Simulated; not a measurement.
# NaCl (Fm-3m): band gap under exact exchange from a Python script

How does exact exchange change the gap of NaCl (Fm-3m)? Aim: the band gap under exact exchange, for NaCl (Fm-3m), run from a script.

The COD entry's cell or inner coordinates are ideal or old and differ from later refinements, so a difference from it is no clean test against experiment.

Computed with an electronic-structure code through its Python package. Level of theory: DFT with a functional composed in the script, plane waves, PAW.

## Step 1: The structure

The structure is cubic, space group Fm-3m (No. 225). Conventional cell: a = 5.620 Å, b = 5.620 Å, c = 5.620 Å, α = 90.00°, β = 90.00°, γ = 90.00°. Around Na (site symmetry m-3m) lie 6 Cl at 2.81 Å. Cl (site symmetry m-3m) has 6 Na at 2.81 Å as nearest neighbours.

The script holds or builds the structure itself.

## Step 2: The script

hybrid_nacl.py reads:

```python
# -*- coding: utf-8 -*-
"""Band gap of NaCl from semilocal and hybrid functionals."""

import warnings

import dft
import numpy as np


def count_gap(report):
    # lowest empty less highest filled band, counting bands; zero where they overlap
    return max(report.get("gap_by_band_count_ev") or 0.0, 0.0)

warnings.simplefilter("ignore", dft.DeckWarning)

xtal = (
    dft.Lattice.of((0.0, 2.81, 2.81), (2.81, 0.0, 2.81), (2.81, 2.81, 0.0))
    .atom("Na", (0.0, 0.0, 0.0))
    .atom("Cl", (0.5, 0.5, 0.5))
)

calculation = (
    xtal.calculation()
    .basis(470)  # a bare number is in eV
    .kpoints(mesh=(5, 5, 5))  # sampling of the Brillouin zone
    .occupations(dft.OccupationsMethod.FERMI_DIRAC, width=0.05)  # fractional filling near the Fermi level
    .band_table()
)
rows = []
for value in [0.1, 0.25, 0.4]:
    r = calculation.functional(exchange="pbe", correlation="pbe", exact_fraction=value, screening=0.11 / dft.bohr).run().report
    width = r["fermi_energy_ev"] - min(e for e in r["eigenvalues_ev"][0] if e > r["fermi_energy_ev"] - 10)
    rows.append((value, count_gap(r), width, r.get("hybrid", {}).get("n_outer", 0), r["n_iterations"]))
print("exact fraction  gap by band count eV  E_F less lowest level within 10 eV (first k)  exchange loops      iterations")
for row in rows:
    print(f"{str(row[0]):>14s}  {row[1]:20.3f}  {row[2]:44.3f}  {row[3]:14d}  {row[4]:14d}")
```

## Step 3: What the engine is handed

The package turns the script's settings into the engine's input (first run):

```yaml
crystal:
  lattice:
    - [0.0, 2.81, 2.81]
    - [2.81, 0.0, 2.81]
    - [2.81, 2.81, 0.0]
  atoms:
    - { symbol: Na, position: [0.0, 0.0, 0.0] }
    - { symbol: Cl, position: [0.5, 0.5, 0.5] }
basis:
  ecutwfc: 470.0
kpoints:
  mp_grid:
    grid: [5, 5, 5]
hamiltonian:
  xc:
    exchange: pbe
    correlation: pbe
    exx:
      coeff: 0.1
      omega: 0.20786987370883472
scf:
  occupations:
    method: fermi_dirac
    width: 0.05
output:
  eigenvalues: true
```

## Step 4: The run

Launch:

```
$ python hybrid_nacl.py
```

The log of the run:

```text
exact fraction  gap by band count eV  E_F less lowest level within 10 eV (first k)  exchange loops      iterations
           0.1                 5.694                                         2.891               2               9
          0.25                 6.526                                         3.305               2               9
           0.4                 7.372                                         3.727               2              10
```

Run time: 35 s. Hardware: 1 thread of Arm Neoverse V1, shared host; peak memory 0.96 GiB.

## Step 5: What changed from run to run

The engine's inputs for the other runs:

Run 2, against run 1:

```diff
@@ -19 +19 @@
-      coeff: 0.1
+      coeff: 0.25
```

Run 3, against run 1:

```diff
@@ -19 +19 @@
-      coeff: 0.1
+      coeff: 0.4
```

## Step 6: The engine's runs

One row for each of the 3 runs:

```
run  hamiltonian.xc.exx.coeff  energy (eV/atom)  gap on the mesh (eV)  SCF cycles  CPU time (s)
  1                       0.1        -1284.9613                  5.69           9            10
  2                      0.25        -1285.2487                  6.53           9            10
  3                       0.4        -1285.5446                  7.37          10            11
```

Totals under unlike functionals or potentials can't be compared directly.

## Step 7: Results

| quantity | value |
| --- | --- |
| runs compared | 3 |
| gap on the mesh | 5.69 (coeff 0.1) to 7.37 eV (coeff 0.4) |

In words: The gap on the mesh runs from 5.69 eV (coeff 0.1) to 7.37 eV (coeff 0.4). Notes:
- Along an axis with an odd division the mesh misses the point at one half; a gap read on a finite mesh is an upper bound on this functional's gap.
- Of the deposited cell: the entry's cell lengths or inner coordinates differ somewhat from later room-temperature determinations.
- Gaps and levels are Kohn-Sham values on a finite set of k-points.
- Gaps are read on a coarse mesh, so the true band edges can lie between its points.
